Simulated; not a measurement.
**C₃H₁₀OSn: single points with varied inputs**

How do the results and run time of C₃H₁₀OSn respond when the settings are drawn wide?

Method: the settings change from run to run; program: unnamed code, Gaussian basis.

1 further run of the same task is left out (for a known fault of the program). Runs told in other sessions of the task aren't counted.

## (1) The relaxed structure

An earlier PBE0-D4 in a triple-zeta def2 set relaxation fixed the geometry. Sn takes a core potential in def2 sets; no spin-orbit term is included.

SMILES `[CH3][Sn]([CH3])([CH3])[OH]`, 15 atoms, charge 0, spin multiplicity 1.

Atoms are counted from 1 here; the program's logs count them from 0.

Bond lengths: C1–Sn2 2.141 Å, C1–H6 1.091 Å, C1–H7 1.091 Å, C1–H8 1.090 Å, Sn2–C3 2.141 Å, Sn2–C4 2.130 Å, Sn2–O5 1.983 Å, C3–H9 1.091 Å, C3–H10 1.091 Å, C3–H11 1.090 Å, C4–H12 1.091 Å, C4–H13 1.090 Å, C4–H14 1.090 Å, O5–H15 0.959 Å. Angles: Sn2–C1–H6 110.5°, Sn2–C1–H7 110.3°, Sn2–C1–H8 109.7°, H6–C1–H7 108.6°, H6–C1–H8 108.9°, H7–C1–H8 108.9°, C1–Sn2–C3 111.9°, C1–Sn2–C4 113.6°, C1–Sn2–O5 107.6°, C3–Sn2–C4 113.6°, C3–Sn2–O5 107.6°, C4–Sn2–O5 101.8°, Sn2–C3–H9 110.3°, Sn2–C3–H10 110.5°, Sn2–C3–H11 109.7°, H9–C3–H10 108.6°, H9–C3–H11 108.9°, H10–C3–H11 108.9° and more.

## (2) B2PLYP/x2c-TZVPPall

Options: coordinates scaled by 0.96.

File in.yaml:

```yaml
crystal:
  periodic: [false, false, false]
  atoms:
    - {symbol: C, position_ang: [-1.824743, 0.769505, 0.097711]}
    - {symbol: Sn, position_ang: [0.107775, 0.115008, -0.153831]}
    - {symbol: C, position_ang: [1.130947, 0.047737, 1.628002]}
    - {symbol: C, position_ang: [0.251435, -1.608197, -1.244700]}
    - {symbol: O, position_ang: [0.997104, 1.364805, -1.281626]}
    - {symbol: H, position_ang: [-2.376680, 0.075626, 0.655917]}
    - {symbol: H, position_ang: [-1.834158, 1.687174, 0.602178]}
    - {symbol: H, position_ang: [-2.279919, 0.891914, -0.836962]}
    - {symbol: H, position_ang: [1.083538, 0.976919, 2.108707]}
    - {symbol: H, position_ang: [0.716936, -0.677341, 2.260892]}
    - {symbol: H, position_ang: [2.134487, -0.190733, 1.449632]}
    - {symbol: H, position_ang: [-0.201127, -2.407709, -0.742198]}
    - {symbol: H, position_ang: [1.259990, -1.835085, -1.408171]}
    - {symbol: H, position_ang: [-0.219660, -1.476390, -2.169951]}
    - {symbol: H, position_ang: [1.032954, 2.217904, -0.937668]}
basis:
  gaussian: {orbitals: x2c-TZVPPall}
hamiltonian: {xc: {name: B2PLYP}}
output: {forces: true}
```

Run with:

```
$ dft run in.yaml --threads 4 --pin off --events-out ev --progress --plain --max-ram 11315MiB
```

What it wrote, shortened:

```text
Functional definition: B2PLYP
  name "B2PLYP"
  cite "Grimme, J. Chem. Phys. 124, 034108 (2006) doi:10.1063/1.2148954"
  cite "Becke, Phys. Rev. A 38, 3098 (1988) doi:10.1103/PhysRevA.38.3098"
  cite "Lee, Yang & Parr, Phys. Rev. B 37, 785 (1988) doi:10.1103/PhysRevB.37.785"
[...]
2080 factors; integrals over basis functions are off by at most 9.2e-4 eV
[...]
mean field -173370.57351944 eV, -6371.2510620439 hartree, gradient 8.3e-6 eV, S^2 0.000000; 0 other end points of the search recorded, 0 dependent functions left out
22 core orbitals not correlated: weight in the atoms' cores, before any rotation towards them, 1.000 or more for the frozen orbitals, at most 0.000 for the correlated occupied ones
reference -173370.57371964 eV, -6371.2510694012 hartree; 21, 21 occupied and 281, 281 virtual orbitals, 2080 factors
second order -37.08615109 eV of doubles, -0.00000000 eV of singles
[...]
Total energy: -173380.58698043 eV, -6371.6190499481 hartree
Relativity: scalar
Atom 0 at    -1.824743     0.769505     0.097711 Å, force     0.029802    -0.017898     0.006443 eV/Å
Atom 1 at     0.107775     0.115008    -0.153831 Å, force    -0.472164    -0.657137     0.601020 eV/Å
Atom 2 at     1.130947     0.047737     1.628002 Å, force    -0.026633    -0.004539    -0.023043 eV/Å
Atom 3 at     0.251435    -1.608197    -1.244700 Å, force    -0.019006    -0.035483     0.019521 eV/Å
Atom 4 at     0.997104     1.364805    -1.281626 Å, force     0.917039    -0.520181    -2.040284 eV/Å
Atom 5 at    -2.376680     0.075626     0.655917 Å, force    -0.861874    -0.989892     0.820293 eV/Å
Atom 6 at    -1.834158     1.687174     0.602178 Å, force    -0.067420     1.361412     0.746754 eV/Å
Atom 7 at    -2.279919     0.891914    -0.836962 Å, force    -0.721045     0.195231    -1.364415 eV/Å
Atom 8 at     1.083538     0.976919     2.108707 Å, force    -0.042133     1.358519     0.753880 eV/Å
Atom 9 at     0.716936    -0.677341     2.260892 Å, force    -0.571561    -1.057314     0.975257 eV/Å
Atom 10 at     2.134487    -0.190733     1.449632 Å, force     1.499774    -0.353829    -0.212964 eV/Å
Atom 11 at    -0.201127    -2.407709    -0.742198 Å, force    -0.655420    -1.222732     0.697045 eV/Å
Atom 12 at     1.259990    -1.835085    -1.408171 Å, force     1.485026    -0.383816    -0.270941 eV/Å
Atom 13 at    -0.219660    -1.476390    -2.169951 Å, force    -0.688142     0.142924    -1.389882 eV/Å
Atom 14 at     1.032954     2.217904    -0.937668 Å, force     0.193758     2.184735     0.681317 eV/Å
Dipole moment:    -0.189983    -0.052372     0.345322 e Å
```

It took 37 s on 4 threads of Arm Neoverse V1, shared host; peak memory 1.4 GiB.

Largest force 2.297 eV/Å, dipole 1.91 D.

## (3) r2SCAN50/x2c-TZVPPall

Options: coordinates scaled by 1.12, D3(BJ) dispersion.

File in.yaml:

```yaml
crystal:
  periodic: [false, false, false]
  atoms:
    - {symbol: C, position_ang: [-2.128867, 0.897756, 0.113997]}
    - {symbol: Sn, position_ang: [0.125738, 0.134176, -0.179469]}
    - {symbol: C, position_ang: [1.319439, 0.055693, 1.899336]}
    - {symbol: C, position_ang: [0.293341, -1.876230, -1.452150]}
    - {symbol: O, position_ang: [1.163287, 1.592272, -1.495230]}
    - {symbol: H, position_ang: [-2.772794, 0.088231, 0.765237]}
    - {symbol: H, position_ang: [-2.139851, 1.968369, 0.702541]}
    - {symbol: H, position_ang: [-2.659906, 1.040566, -0.976456]}
    - {symbol: H, position_ang: [1.264128, 1.139739, 2.460158]}
    - {symbol: H, position_ang: [0.836426, -0.790231, 2.637707]}
    - {symbol: H, position_ang: [2.490235, -0.222522, 1.691238]}
    - {symbol: H, position_ang: [-0.234648, -2.808994, -0.865897]}
    - {symbol: H, position_ang: [1.469988, -2.140932, -1.642866]}
    - {symbol: H, position_ang: [-0.256270, -1.722455, -2.531609]}
    - {symbol: H, position_ang: [1.205113, 2.587555, -1.093946]}
basis:
  gaussian: {orbitals: x2c-TZVPPall}
hamiltonian: {xc: {name: r2SCAN50}, dispersion: d3bj}
```

Same command.

What it wrote, shortened:

```text
Warning: the engine holds no damping parameters fitted to this dispersion correction and functional, so the run takes those fitted to r2scan50 beside the three-body term, which d3bj leaves out (hamiltonian.dispersion, under Limitations)
Functional definition: r2SCAN50
  name "r2SCAN50"
  cite "Bursch, Neugebauer, Ehlert & Grimme, J. Chem. Phys. 156, 134105 (2022) doi:10.1063/5.0086040"
  cite "Furness, Kaplan, Ning, Perdew & Sun, J. Phys. Chem. Lett. 11, 8208 (2020) doi:10.1021/acs.jpclett.0c02405"
  cite "Furness, Kaplan, Ning, Perdew & Sun, J. Phys. Chem. Lett. 11, 9248 (2020) doi:10.1021/acs.jpclett.0c03077"
  parent r2scan
[...]
2158 factors; their error is unknown
[...]
mean field -173392.72454641 eV, -6372.0650972707 hartree, gradient 2.0e-5 eV, S^2 0.000000; 0 other end points of the search recorded, 0 dependent functions left out
reference -173392.72455588 eV, -6372.0650976185 hartree; 43, 43 occupied and 281, 281 virtual orbitals, 2158 factors
Total energy: -173392.83424424 eV, -6372.0691285915 hartree
Relativity: scalar
```

It took 9 s on 4 threads of Arm Neoverse V1, shared host; peak memory 0.93 GiB.

## (4) PBE/def2-mTZVPP

This run has charge -1, multiplicity 2, restricted open-shell orbitals, D3(BJ) with three-body dispersion.

File in.yaml:

```yaml
crystal:
  periodic: [false, false, false]
  atoms:
    - {symbol: C, position_ang: [-1.900774, 0.801568, 0.101783]}
    - {symbol: Sn, position_ang: [0.112266, 0.119800, -0.160240]}
    - {symbol: C, position_ang: [1.178070, 0.049726, 1.695836]}
    - {symbol: C, position_ang: [0.261912, -1.675206, -1.296563]}
    - {symbol: O, position_ang: [1.038650, 1.421672, -1.335027]}
    - {symbol: H, position_ang: [-2.475709, 0.078777, 0.683247]}
    - {symbol: H, position_ang: [-1.910581, 1.757473, 0.627269]}
    - {symbol: H, position_ang: [-2.374916, 0.929077, -0.871835]}
    - {symbol: H, position_ang: [1.128686, 1.017624, 2.196569]}
    - {symbol: H, position_ang: [0.746809, -0.705563, 2.355096]}
    - {symbol: H, position_ang: [2.223424, -0.198681, 1.510034]}
    - {symbol: H, position_ang: [-0.209507, -2.508031, -0.773122]}
    - {symbol: H, position_ang: [1.312490, -1.911547, -1.466844]}
    - {symbol: H, position_ang: [-0.228813, -1.537906, -2.260365]}
    - {symbol: H, position_ang: [1.075994, 2.310317, -0.976737]}
basis:
  gaussian: {orbitals: def2-mTZVPP}
total_charge: -1
magnetization: {spin_polarized: false, initial_magnetization: 1}
hamiltonian: {xc: {name: PBE}, dispersion: d3bjatm}
```

The command is unchanged.

What it wrote:

```text
Functional definition: PBE
  name "PBE"
  cite "Perdew, Burke & Ernzerhof, Phys. Rev. Lett. 77, 3865 (1996) doi:10.1103/PhysRevLett.77.3865"
  parent pbe
  parameter kappa = 0.804
  parameter beta = 0.06672455060314922
  exchange = pbe_x(kappa = kappa, mu = beta*pi^2/3)
  correlation = pbe_c(beta = beta)
1660 factors; their error is unknown
mean field evaluation 1: about -11126.6377 eV, gradient 9.2e1 eV
mean field evaluation 2: about -11082.2103 eV, gradient 1.6e2 eV
mean field evaluation 4: about -11145.0372 eV, gradient 2.1e1 eV
mean field evaluation 8: about -11146.5133 eV, gradient 5.8e-1 eV
mean field evaluation 16: about -11146.4811 eV, gradient 2.2e-3 eV
mean field evaluation 32: about -11145.7658 eV, gradient 5.8e0 eV
mean field evaluation 64: about -11108.7189 eV, gradient 9.2e1 eV
mean field -11146.48111735 eV, -409.6256257064 hartree, gradient 1.0e-5 eV, S^2 0.750000; 9 other end points of the search recorded, 0 dependent functions left out
reference -11146.48119185 eV, -409.6256284440 hartree; 30, 29 occupied and 137, 138 virtual orbitals, 1660 factors
Total energy: -11146.77885348 eV, -409.6365673075 hartree
```

Run time: 9.5 s. Hardware: 4 threads of Arm Neoverse V1, shared host; peak memory 0.34 GiB.

## (5) revPBE/def2-mTZVP

Set apart from the defaults: charge -1, multiplicity 2, D4 dispersion.

Edit in.yaml of step 4 so:

```diff
@@ -19,5 +19,6 @@
 basis:
-  gaussian: {orbitals: def2-mTZVPP}
+  gaussian: {orbitals: def2-mTZVP}
 total_charge: -1
-magnetization: {spin_polarized: false, initial_magnetization: 1}
-hamiltonian: {xc: {name: PBE}, dispersion: d3bjatm}
+magnetization: {spin_polarized: true, initial_magnetization: 1}
+hamiltonian: {xc: {name: revPBE}, dispersion: d4}
+output: {forces: true}
```

Same command.

What it wrote, shortened:

```text
Functional definition: revPBE
  name "revPBE"
  cite "Zhang & Yang, Phys. Rev. Lett. 80, 890 (1998) doi:10.1103/PhysRevLett.80.890"
  cite "Perdew, Burke & Ernzerhof, Phys. Rev. Lett. 77, 3865 (1996) doi:10.1103/PhysRevLett.77.3865"
[...]
1521 factors; their error is unknown
[...]
mean field -11152.95344110 eV, -409.8634792169 hartree, gradient 2.7e-5 eV, S^2 0.750523; 5 other end points of the search recorded, 0 dependent functions left out
[...]
reference -11152.95352101 eV, -409.8634821536 hartree; 30, 29 occupied and 117, 118 virtual orbitals, 1521 factors
Total energy: -11153.89200893 eV, -409.8979709485 hartree
Atom 0 at    -1.900774     0.801568     0.101783 Å, force    -0.393877    -0.114633     0.025810 eV/Å
Atom 1 at     0.112266     0.119800    -0.160240 Å, force    -0.106079     0.579958     0.484417 eV/Å
[...]
Atom 5 at    -2.475709     0.078777     0.683247 Å, force    -0.450325    -0.418785     0.351971 eV/Å
Atom 6 at    -1.910581     1.757473     0.627269 Å, force     0.093888     0.427930     0.208907 eV/Å
Atom 7 at    -2.374916     0.929077    -0.871835 Å, force    -0.260400     0.073269    -0.438353 eV/Å
Atom 8 at     1.128686     1.017624     2.196569 Å, force    -0.051505     0.464650     0.131263 eV/Å
Atom 9 at     0.746809    -0.705563     2.355096 Å, force    -0.202491    -0.478470     0.482800 eV/Å
Atom 10 at     2.223424    -0.198681     1.510034 Å, force     0.501068    -0.114772    -0.044325 eV/Å
Atom 11 at    -0.209507    -2.508031    -0.773122 Å, force    -0.237335    -0.475832     0.236789 eV/Å
Atom 12 at     1.312490    -1.911547    -1.466844 Å, force     0.430698    -0.137537    -0.090562 eV/Å
Atom 13 at    -0.228813    -1.537906    -2.260365 Å, force    -0.199929     0.015182    -0.415767 eV/Å
Atom 14 at     1.075994     2.310317    -0.976737 Å, force    -0.047329     1.318061     0.729981 eV/Å
Dipole moment:    -0.135915    -0.464915     0.041688 e Å
```

Run time: 11 s. Hardware: 4 threads of Arm Neoverse V1, shared host; peak memory 0.45 GiB.

Largest force 2.027 eV/Å, ⟨S²⟩ 0.751.

## (6) PBE-QIDH/def2-mTZVPP

Edit in.yaml of step 5 so:

```diff
@@ -19,6 +19,4 @@
 basis:
-  gaussian: {orbitals: def2-mTZVP}
-total_charge: -1
-magnetization: {spin_polarized: true, initial_magnetization: 1}
-hamiltonian: {xc: {name: revPBE}, dispersion: d4}
+  gaussian: {orbitals: def2-mTZVPP}
+hamiltonian: {xc: {name: PBE-QIDH}}
 output: {forces: true}
```

Launched as before.

What it wrote, shortened:

```text
Functional definition: PBE-QIDH
  name "PBE-QIDH"
  cite "Brémond, Sancho-García, Pérez-Jiménez & Adamo, J. Chem. Phys. 141, 031101 (2014) doi:10.1063/1.4890314"
  cite "Perdew, Burke & Ernzerhof, Phys. Rev. Lett. 77, 3865 (1996) doi:10.1103/PhysRevLett.77.3865"
[...]
1666 factors; integrals over basis functions are off by at most 1.4e-3 eV
[...]
mean field -11131.88021697 eV, -409.0890525141 hartree, gradient 3.8e-6 eV, S^2 0.000000; 0 other end points of the search recorded, 0 dependent functions left out
8 core orbitals not correlated: weight in the atoms' cores, before any rotation towards them, 1.000 or more for the frozen orbitals, at most 0.000 for the correlated occupied ones
reference -11131.88023217 eV, -409.0890530729 hartree; 21, 21 occupied and 138, 138 virtual orbitals, 1666 factors
second order -25.65319363 eV of doubles, -0.00000000 eV of singles
[...]
Atom 5 at    -2.475709     0.078777     0.683247 Å, force     0.055708     0.110719    -0.080134 eV/Å
Atom 6 at    -1.910581     1.757473     0.627269 Å, force    -0.014915    -0.129191    -0.071062 eV/Å
Atom 7 at    -2.374916     0.929077    -0.871835 Å, force     0.049636    -0.011329     0.137990 eV/Å
Atom 8 at     1.128686     1.017624     2.196569 Å, force     0.014867    -0.136733    -0.055050 eV/Å
Atom 9 at     0.746809    -0.705563     2.355096 Å, force     0.075520     0.105406    -0.070361 eV/Å
Atom 10 at     2.223424    -0.198681     1.510034 Å, force    -0.136700     0.034910     0.041404 eV/Å
Atom 11 at    -0.209507    -2.508031    -0.773122 Å, force     0.067447     0.097695    -0.084985 eV/Å
Atom 12 at     1.312490    -1.911547    -1.466844 Å, force    -0.145208     0.013101     0.012224 eV/Å
Atom 13 at    -0.228813    -1.537906    -2.260365 Å, force     0.069608    -0.039060     0.122745 eV/Å
Atom 14 at     1.075994     2.310317    -0.976737 Å, force     0.008480    -0.122444    -0.076457 eV/Å
Dipole moment:    -0.213716    -0.086334     0.375071 e Å
```

Run time: 10 s. Hardware: 4 threads of Arm Neoverse V1, shared host; peak memory 0.61 GiB.

Largest force 0.211 eV/Å, dipole 2.11 D.

## (7) revPBE0/STO-3G

Options: a point charge of 2.00 e beside it, D3(BJ) with three-body dispersion.

Edit in.yaml of step 6 so:

```diff
@@ -19,4 +19,3 @@
 basis:
-  gaussian: {orbitals: def2-mTZVPP}
-hamiltonian: {xc: {name: PBE-QIDH}}
-output: {forces: true}
+  gaussian: {orbitals: STO-3G, point_charges: [{charge: 2.00, position_ang: [5.411, -0.761, 0.519]}]}
+hamiltonian: {xc: {name: revPBE0}, dispersion: d3bjatm}
```

Same command.

What it wrote:

```text
Functional definition: revPBE0
  name "revPBE0"
  cite "Zhang & Yang, Phys. Rev. Lett. 80, 890 (1998) doi:10.1103/PhysRevLett.80.890"
  cite "Adamo & Barone, J. Chem. Phys. 110, 6158 (1999) doi:10.1063/1.478522"
  cite "Perdew, Burke & Ernzerhof, Phys. Rev. Lett. 77, 3865 (1996) doi:10.1103/PhysRevLett.77.3865"
  parameter a = 0.25
  parameter kappa = 1.245
  parameter beta = 0.06672455060314922
  exchange = (1 - a)*pbe_x(kappa = kappa, mu = beta*pi^2/3) + a*exact_x
  correlation = pbe_c(beta = beta)
784 factors; integrals over basis functions are off by at most 3.2e-5 eV
mean field evaluation 1: about -167575.5572 eV, gradient 2.2e1 eV
mean field evaluation 2: about -167574.9603 eV, gradient 2.7e1 eV
mean field evaluation 4: about -167577.3216 eV, gradient 9.6e-1 eV
mean field evaluation 8: about -167577.2094 eV, gradient 2.4e-2 eV
mean field -167577.20944769 eV, -6158.3488592904 hartree, gradient 1.2e-5 eV, S^2 0.000000; 0 other end points of the search recorded, 0 dependent functions left out
reference -167577.20947592 eV, -6158.3488603277 hartree; 43, 43 occupied and 14, 14 virtual orbitals, 784 factors
Total energy: -167577.83742304 eV, -6158.3719369588 hartree
```

Wall time 0.9 s (4 threads of Arm Neoverse V1, shared host).

## (8) The runs in one table

```csv
level,charge,multiplicity,geometry,functions,energy (eV),time
B2PLYP/x2c-TZVPPall,0,1,scaled,324,-173380.587,37 s
r2SCAN50/x2c-TZVPPall,0,1,scaled,324,-173392.834,9 s
PBE/def2-mTZVPP,-1,2,relaxed,167,-11146.779,9.5 s
revPBE/def2-mTZVP,-1,2,relaxed,147,-11153.892,11 s
PBE-QIDH/def2-mTZVPP,0,1,relaxed,167,-11140.431,10 s
revPBE0/STO-3G,0,1,"relaxed, point charge",57,-167577.837,0.9 s
```

## (9) Outcome

| quantity | value |
| --- | --- |
| runs | 6 |
| quickest | revPBE0/STO-3G, 0.9 s |
| slowest | B2PLYP/x2c-TZVPPall, 37 s |

The runs differ in state or geometry as well as level, so their energies can't be set against each other. B2PLYP/x2c-TZVPPall took 41 times as long as revPBE0/STO-3G. The jobs differ in tasks and options as well as level. At the PBE0-D4/def2-TZVP geometry and in the same state, the sound runs without point charges leave forces up to 0.21 eV/Å (PBE-QIDH/def2-mTZVPP), against 2.3 eV/Å where the atoms were moved.
